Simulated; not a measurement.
# C₆H₅O radical: one molecule under many settings, part 2 of 2

Gaussian basis; the settings change from run to run. Earlier steps stand in the parts before.

## Step 7: B2GP-PLYP/6-31G

This run has coordinates scaled by 1.12.

Input file in.yaml:

```yaml
crystal:
  periodic: [false, false, false]
  atoms:
    - {symbol: O, position_ang: [-0.241439, -2.957113, -0.243352]}
    - {symbol: C, position_ang: [-0.128244, -1.570754, -0.129262]}
    - {symbol: C, position_ang: [-0.835821, -0.763945, 1.080702]}
    - {symbol: C, position_ang: [-0.702495, 0.759271, 1.192784]}
    - {symbol: C, position_ang: [0.127400, 1.560360, 0.128405]}
    - {symbol: C, position_ang: [0.831416, 0.819655, -1.062849]}
    - {symbol: C, position_ang: [0.716090, -0.702854, -1.201394]}
    - {symbol: H, position_ang: [-1.468767, -1.417618, 1.883778]}
    - {symbol: H, position_ang: [-1.237771, 1.355544, 2.105156]}
    - {symbol: H, position_ang: [0.225867, 2.766171, 0.227646]}
    - {symbol: H, position_ang: [1.467762, 1.462047, -1.873332]}
    - {symbol: H, position_ang: [1.246005, -1.310751, -2.108306]}
basis:
  gaussian: {orbitals: 6-31G}
magnetization: {spin_polarized: true, initial_magnetization: 1}
hamiltonian: {xc: {name: B2GP-PLYP}}
output: {forces: true}
```

The run is started by

```console
$ dft run in.yaml --threads 2 --pin off --events-out ev --progress --plain --max-ram 32768MiB --backend cpu
```

The log of the run, shortened:

```text
Functional definition: B2GP-PLYP
  name "B2GP-PLYP"
  cite "Karton, Tarnopolsky, Lamère, Schatz & Martin, J. Phys. Chem. A 112, 12868 (2008) doi:10.1021/jp801805p"
  cite "Becke, Phys. Rev. A 38, 3098 (1988) doi:10.1103/PhysRevA.38.3098"
  cite "Lee, Yang & Parr, Phys. Rev. B 37, 785 (1988) doi:10.1103/PhysRevB.37.785"
[...]
997 factors; integrals over basis functions are off by at most 2.4e-4 eV
[...]
mean field -8320.28953319 eV, -305.7650006500 hartree, gradient 7.1e-6 eV, S^2 1.499525; 4 other end points of the search recorded, 0 dependent functions left out
7 core orbitals not correlated: weight in the atoms' cores, before any rotation towards them, 1.000 or more for the frozen orbitals, at most 0.000 for the correlated occupied ones
reference -8320.28962859 eV, -305.7650041558 hartree; 18, 17 occupied and 48, 49 virtual orbitals, 997 factors
[...]
Atom 2 at    -0.835821    -0.763945     1.080702 Å, force     0.652530     1.421354    -0.676622 eV/Å
Atom 3 at    -0.702495     0.759271     1.192784 Å, force     0.761589    -1.387403    -1.407952 eV/Å
Atom 4 at     0.127400     1.560360     0.128405 Å, force    -0.138557    -1.698254    -0.139685 eV/Å
Atom 5 at     0.831416     0.819655    -1.062849 Å, force    -0.993956    -1.456527     1.173779 eV/Å
Atom 6 at     0.716090    -0.702854    -1.201394 Å, force    -0.424274     1.378977     0.906834 eV/Å
Atom 7 at    -1.468767    -1.417618     1.883778 Å, force     1.755479     1.826041    -2.224653 eV/Å
Atom 8 at    -1.237771     1.355544     2.105156 Å, force     1.487062    -1.662844    -2.535830 eV/Å
Atom 9 at     0.225867     2.766171     0.227646 Å, force    -0.272895    -3.341319    -0.275027 eV/Å
Atom 10 at     1.467762     1.462047    -1.873332 Å, force    -1.768782    -1.791005     2.251806 eV/Å
Atom 11 at     1.246005    -1.310751    -2.108306 Å, force    -1.467551     1.699163     2.514808 eV/Å
Dipole moment:     0.072987     0.894045     0.073567 e Å
```

Wall time 9 s (2 threads of AMD EPYC 7R13, shared host); peak memory 0.3 GiB.

Largest force 5.977 eV/Å, dipole 4.32 D, ⟨S²⟩ 1.500. The spin excess of 0.75 shows a contaminated determinant.

## Step 8: revPBE/def2-TZVPD

This run has the search for lower states set to full.

Input file in.yaml:

```yaml
crystal:
  periodic: [false, false, false]
  atoms:
    - {symbol: O, position_ang: [-0.215571, -2.640280, -0.217278]}
    - {symbol: C, position_ang: [-0.114503, -1.402459, -0.115412]}
    - {symbol: C, position_ang: [-0.746269, -0.682094, 0.964912]}
    - {symbol: C, position_ang: [-0.627227, 0.677921, 1.064986]}
    - {symbol: C, position_ang: [0.113750, 1.393178, 0.114648]}
    - {symbol: C, position_ang: [0.742336, 0.731834, -0.948973]}
    - {symbol: C, position_ang: [0.639366, -0.627548, -1.072673]}
    - {symbol: H, position_ang: [-1.311399, -1.265730, 1.681945]}
    - {symbol: H, position_ang: [-1.105153, 1.210307, 1.879604]}
    - {symbol: H, position_ang: [0.201667, 2.469795, 0.203255]}
    - {symbol: H, position_ang: [1.310501, 1.305399, -1.672618]}
    - {symbol: H, position_ang: [1.112505, -1.170314, -1.882416]}
basis:
  gaussian: {orbitals: def2-TZVPD}
magnetization: {spin_polarized: true, initial_magnetization: 1}
hamiltonian: {xc: {name: revPBE}}
scf: {lower_state_search: full}
output: {forces: true}
```

The run is started by

```console
$ dft run in.yaml --threads 2 --pin off --events-out ev --progress --plain --max-ram 32768MiB --backend cuda --devices 0, --max-vram 18GiB
```

The log of the run, shortened:

```text
Functional definition: revPBE
  name "revPBE"
  cite "Zhang & Yang, Phys. Rev. Lett. 80, 890 (1998) doi:10.1103/PhysRevLett.80.890"
  cite "Perdew, Burke & Ernzerhof, Phys. Rev. Lett. 77, 3865 (1996) doi:10.1103/PhysRevLett.77.3865"
[...]
1483 factors; their error is unknown
[...]
mean field -8350.05317496 eV, -306.8587943106 hartree, gradient 1.4e-5 eV, S^2 0.765419; 8 other end points of the search recorded, 0 dependent functions left out
[...]
reference -8350.05324345 eV, -306.8587968274 hartree; 25, 24 occupied and 282, 283 virtual orbitals, 1483 factors
Total energy: -8350.05324345 eV, -306.8587968274 hartree
Atom 0 at    -0.215571    -2.640280    -0.217278 Å, force    -0.105069    -1.286422    -0.105891 eV/Å
Atom 1 at    -0.114503    -1.402459    -0.115412 Å, force     0.032695     0.398395     0.032907 eV/Å
Atom 2 at    -0.746269    -0.682094     0.964912 Å, force    -0.187383    -0.157210     0.244929 eV/Å
Atom 3 at    -0.627227     0.677921     1.064986 Å, force    -0.159400     0.235789     0.283366 eV/Å
Atom 4 at     0.113750     1.393178     0.114648 Å, force     0.030409     0.371364     0.030577 eV/Å
Atom 5 at     0.742336     0.731834    -0.948973 Å, force     0.198932     0.249934    -0.243429 eV/Å
Atom 6 at     0.639366    -0.627548    -1.072673 Å, force     0.162637    -0.143465    -0.269810 eV/Å
Atom 7 at    -1.311399    -1.265730     1.681945 Å, force    -0.155090    -0.153259     0.198220 eV/Å
Atom 8 at    -1.105153     1.210307     1.879604 Å, force    -0.132894     0.158860     0.228894 eV/Å
Atom 9 at     0.201667     2.469795     0.203255 Å, force     0.024245     0.297617     0.024456 eV/Å
Atom 10 at     1.310501     1.305399    -1.672618 Å, force     0.159901     0.170388    -0.201719 eV/Å
Atom 11 at     1.112505    -1.170314    -1.882416 Å, force     0.131016    -0.141992    -0.222499 eV/Å
Dipole moment:     0.064327     0.787950     0.064839 e Å
```

Wall time 10 s (1 × H100 (card shared with other runs) with 2 threads of AMD EPYC 7R13, shared host); peak host memory 0.9 GiB.

Largest force 1.295 eV/Å, dipole 3.81 D, ⟨S²⟩ 0.765.

## Step 9: RPA/cc-pVTZ-DK

Options: the search for lower states set to off.

in.yaml, as its differences from that of step 8:

```diff
@@ -16,6 +16,6 @@
 basis:
-  gaussian: {orbitals: def2-TZVPD}
+  gaussian: {orbitals: cc-pVTZ-DK}
 magnetization: {spin_polarized: true, initial_magnetization: 1}
-hamiltonian: {xc: {name: revPBE}}
-scf: {lower_state_search: full}
-output: {forces: true}
+hamiltonian: {xc: {name: HF}}
+correlation: {method: rpa}
+scf: {lower_state_search: off}
```

Same command.

The log of the run, shortened:

```text
Functional definition: HF
  name "HF"
  cite "Fock, Z. Phys. 61, 126 (1930) doi:10.1007/BF01340294"
  parent pbe
[...]
1634 factors; integrals over basis functions are off by at most 9.2e-4 eV
[...]
mean field -8305.33675700 eV, -305.2154962602 hartree, gradient 2.1e-6 eV, S^2 1.322133; 0 other end points of the search recorded, 0 dependent functions left out
7 core orbitals not correlated: weight in the atoms' cores, before any rotation towards them, 1.000 or more for the frozen orbitals, at most 0.000 for the correlated occupied ones
reference -8305.33675700 eV, -305.2154962602 hartree; 18, 17 occupied and 255, 256 virtual orbitals, 1634 factors
Total energy: -8340.34513306 eV, -306.5020303509 hartree
Relativity: scalar
Checks for a lower state left out: stability, starts, cluster_reference, orbital_swaps, neighbouring_geometries, increment
```

It took 3.2 s on 1 × H100 (card shared with other runs) with 2 threads of AMD EPYC 7R13, shared host; peak host memory 1.3 GiB.

⟨S²⟩ 1.322. The spin excess of 0.57 shows a contaminated determinant.

## Step 10: BCCD(T)/ANO-RCC-VTZP

This run has density fitting with def2-universal-jkfit, a grid of angular degree 11, finite nuclei, the search for lower states set to full.

in.yaml, as its differences from that of step 9:

```diff
@@ -16,6 +16,6 @@
 basis:
-  gaussian: {orbitals: cc-pVTZ-DK}
+  gaussian: {orbitals: ANO-RCC-VTZP, fitting: {mean_field: def2-universal-jkfit}, final_grid: {core_spheres: 5, valence_spheres: 4, degree: 11}, nuclear_model: gaussian}
 magnetization: {spin_polarized: true, initial_magnetization: 1}
 hamiltonian: {xc: {name: HF}}
-correlation: {method: rpa}
-scf: {lower_state_search: off}
+correlation: {method: bccd_t}
+scf: {lower_state_search: full}
```

Same command.

The log of the run, shortened:

```text
Functional definition: HF
  name "HF"
  cite "Fock, Z. Phys. 61, 126 (1930) doi:10.1007/BF01340294"
  parent pbe
[...]
617 factors; integrals over basis functions are off by at most 5.0e-1 eV
[...]
mean field -8305.84803852 eV, -305.2342855097 hartree, gradient 3.9e-6 eV, S^2 1.321611; 15 other end points of the search recorded, 0 dependent functions left out
determinant -8305.84803852 eV, -305.2342855097 hartree, with singles and doubles -8337.60128257 eV, -306.4011957053 hartree
determinant -8304.57702923 eV, -305.1875767799 hartree, with singles and doubles -8336.40629390 eV, -306.3572806817 hartree
determinant -8304.57066381 eV, -305.1873428548 hartree, with singles and doubles -8336.41933960 eV, -306.3577601022 hartree
determinant -8304.51356536 eV, -305.1852445253 hartree, with singles and doubles -8336.52342982 eV, -306.3615853472 hartree
determinant -8302.58865959 eV, -305.1145055431 hartree, with singles and doubles -8335.04034746 eV, -306.3070830758 hartree
7 core orbitals not correlated: weight in the atoms' cores, before any rotation towards them, 1.000 or more for the frozen orbitals, at most 0.000 for the correlated occupied ones
reference -8305.84803852 eV, -305.2342855097 hartree; 18, 17 occupied and 255, 256 virtual orbitals, 617 factors
second order -29.74168675 eV of doubles, -0.00000000 eV of singles
cycle   1  -31.35964158 eV  change    -2.4e0 eV  update   4.9e-2
[...]
cycle  12  -31.47577778 eV  change    1.4e-5 eV  update   4.0e-5
perturbative correction -1.75523342 eV, -0.0645036383 hartree
Total energy: -8339.07904972 eV, -306.4555026463 hartree
Relativity: scalar
```

Run time: 47 s. Hardware: 1 × H100 (card shared with other runs) with 2 threads of AMD EPYC 7R13, shared host; peak host memory 1.6 GiB.

⟨S²⟩ 1.322. The spin excess of 0.57 shows a contaminated determinant.

## Step 11: All runs side by side

| level | charge | multiplicity | geometry | functions | energy (eV) | time |
| --- | --- | --- | --- | --- | --- | --- |
| RPA/pcseg-2 | 0 | 2 | relaxed | 280 | -8335.982 | 7 s |
| RPBE/def2-mTZVP | 0 | 4 | relaxed | 153 | -8349.555 | 36 s |
| B2PLYP/aug-cc-pVTZ | 0 | 4 | relaxed | 437 | -8340.819 | 17 s |
| BLYP/x2c-TZVPPall | 0 | 2 | relaxed | 287 | -8353.543 | 4.8 s |
| CAM-B3LYP/cc-pVDZ | 0 | 2 | relaxed | 123 | -8345.341 | 7.5 s |
| B2GP-PLYP/6-31G | 0 | 2 | scaled | 73 | -8327.590 | 9 s |
| revPBE/def2-TZVPD | 0 | 2 | relaxed | 307 | -8350.053 | 10 s |
| RPA/cc-pVTZ-DK | 0 | 2 | relaxed | 280 | -8340.345 | 3.2 s |
| BCCD(T)/ANO-RCC-VTZP | 0 | 2 | relaxed | 280 | -8339.079 | 47 s |

## Step 12: Outcome

This closing draws on all 2 parts.

```
                                         quantity                       value
                                             runs                           9
                                         quickest       RPA/cc-pVTZ-DK, 3.2 s
                                          slowest  BCCD(T)/ANO-RCC-VTZP, 47 s
spread of total energies, same state and geometry                     17.6 eV
                  dipole, same state and geometry              3.65 to 3.81 D
```

In words: Run time spans a factor of 15, from RPA/cc-pVTZ-DK to BCCD(T)/ANO-RCC-VTZP. The jobs differ in tasks and options as well as level. The totals spread over 18 eV; they can't be compared across methods or bases. At the PBE0-D4/def2-TZVP geometry and in the same state, runs without warnings or point charges leave forces up to 1.30 eV/Å (revPBE/def2-TZVPD), against 6.0 eV/Å where the atoms were moved.
